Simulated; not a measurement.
# The cluster TiH2O3: inputs that go wrong

Aim: try 2 inputs for the cluster TiH2O3 as typed, read how each ends, and find what has to change.

Computed with an electronic-structure code, Gaussian basis. Level: the settings change from run to run.

**1. The relaxed structure**

The geometry comes from an earlier relaxation with PBE0-D4/def2-SVP; it is a stationary point.

6 atoms, charge 0, spin multiplicity 1.

Atoms are counted from 1 here; the program's logs count them from 0.

Bond lengths: Ti1–O2 1.776 Å, Ti1–O3 1.776 Å, Ti1–O4 1.772 Å, Ti1–H6 1.707 Å, O2–O3 1.437 Å, O4–H5 0.961 Å. Angles: O2–Ti1–O3 47.8°, O2–Ti1–O4 122.4°, O2–Ti1–H6 116.9°, O3–Ti1–O4 122.3°, O3–Ti1–H6 116.9°, O4–Ti1–H6 114.5°, Ti1–O2–O3 66.1°, Ti1–O3–O2 66.1°, Ti1–O4–H5 142.0°.

**2. Input 1**

Contents of in.yaml:

```yaml
crystal:
  periodic: [false, false, false]
  atoms:
    - {symbol: Ti, position_ang: [0.326929, 0.220786, 0.037067]}
    - {symbol: O, position_ang: [-0.231393, 0.866439, -1.519814]}
    - {symbol: O, position_ang: [-0.808469, 1.521371, -0.377727]}
    - {symbol: O, position_ang: [-0.214075, -1.345640, 0.664042]}
    - {symbol: H, position_ang: [-0.957784, -1.954138, 0.642581]}
    - {symbol: H, position_ang: [1.884803, 0.691182, 0.553861]}
basis:
  gaussian: {orbitals: aug-cc-pVDZ, final_grid: {core_spheres: 5, valence_spheres: 4, degree: 11}}
total_charge: 1
magnetization: {spin_polarized: true, initial_magnetization: 2}
hamiltonian: {xc: {name: r2SCAN0}, dispersion: d3bj}
scf: {lower_state_search: light}
```

Command:

```sh
$ dft run in.yaml --threads 4 --pin off --events-out ev --progress --plain --max-ram 3916MiB
```

The log of the run:

```text
Error: a molecule whose nuclei and cores have a total charge of 48 cannot have a net charge of 1 together with 2 unpaired electrons
```

It took 0.05 s on 4 threads of Arm Neoverse V2, shared host.

Diagnosis: Refused before any calculation. The number of unpaired electrons doesn't fit the electron count. Cure: make charge and initial_magnetization agree: an even electron count takes an even number of unpaired electrons.

**3. Input 2**

Contents of in.yaml:

```yaml
crystal:
  periodic: [false, false, false]
  atoms:
    - {symbol: Ti, position_ang: [0.326929, 0.220786, 0.037067]}
    - {symbol: O, position_ang: [-0.231393, 0.866439, -1.519814]}
    - {symbol: O, position_ang: [-0.808469, 1.521371, -0.377727]}
    - {symbol: O, position_ang: [-0.214075, -1.345640, 0.664042]}
    - {symbol: H, position_ang: [-0.957784, -1.954138, 0.642581]}
    - {symbol: H, position_ang: [1.884803, 0.691182, 0.553861]}
basis:
  gaussian: {orbitals: cc-pVDZ}
magnetization: {spin_polarized: true, initial_magnetization: 6}
hamiltonian: {xc: {name: B2PLYP}}
scf: {omitted_lower_state_checks: [starts]}
output: {forces: true}
```

The command is unchanged.

The log of the run (excerpt; [...] marks lines left out):

```text
Functional definition: B2PLYP
  name "B2PLYP"
  cite "Grimme, J. Chem. Phys. 124, 034108 (2006) doi:10.1063/1.2148954"
  cite "Becke, Phys. Rev. A 38, 3098 (1988) doi:10.1103/PhysRevA.38.3098"
  cite "Lee, Yang & Parr, Phys. Rev. B 37, 785 (1988) doi:10.1103/PhysRevB.37.785"
[...]
944 factors; integrals over basis functions are off by at most 1.3e-3 eV
[...]
mean field -29259.97370955 eV, -1075.2842007033 hartree, gradient 2.7e-6 eV, S^2 12.038763; 0 other end points of the search recorded, 0 dependent functions left out
8 core orbitals not correlated: weight in the atoms' cores, before any rotation towards them, 1.000 or more for the frozen orbitals, at most 0.000 for the correlated occupied ones
reference -29259.97388520 eV, -1075.2842071584 hartree; 19, 13 occupied and 68, 74 virtual orbitals, 944 factors
second order -27.31082001 eV of doubles, -0.00000000 eV of singles
[...]
Total energy: -29267.34780660 eV, -1075.5551937717 hartree
Atom 0 at     0.326929     0.220786     0.037067 Å, force     5.010982    -6.660959     6.846650 eV/Å
Atom 1 at    -0.231393     0.866439    -1.519814 Å, force    -0.248961     0.362134   -11.053978 eV/Å
Atom 2 at    -0.808469     1.521371    -0.377727 Å, force    -6.416517     7.482552     2.697774 eV/Å
Atom 3 at    -0.214075    -1.345640     0.664042 Å, force    -0.462391    -1.537664     0.614184 eV/Å
Atom 4 at    -0.957784    -1.954138     0.642581 Å, force     0.014351    -0.172637     0.111425 eV/Å
Atom 5 at     1.884803     0.691182     0.553861 Å, force     2.102535     0.526573     0.783946 eV/Å
Dipole moment:     0.252016     0.020206     0.192997 e Å
Checks for a lower state left out: starts
```

It took 11 s on 4 threads of Arm Neoverse V2, shared host.

Diagnosis: It ended without an error, which proves nothing about the input. The spin is set far too high for this molecule. It asks for 6 unpaired electrons; the ground state has 0. Its energy belongs to an excited spin state, not the ground state. To mend it, set initial_magnetization back to that of the ground state.

**4. How the tries ended**

```
input                level      ended                                                            cause    time
    1  r2SCAN0/aug-cc-pVDZ    refused  the number of unpaired electrons doesn't fit the electron count  0.05 s
    2       B2PLYP/cc-pVDZ  converged                   the spin is set far too high for this molecule    11 s
```

**Reading.** 1 refused, 1 converged. A refusal costs next to no computing time. The dangerous case is the input that converges on a wrong geometry, charge, spin, basis or grid: often only a look at the input shows it.
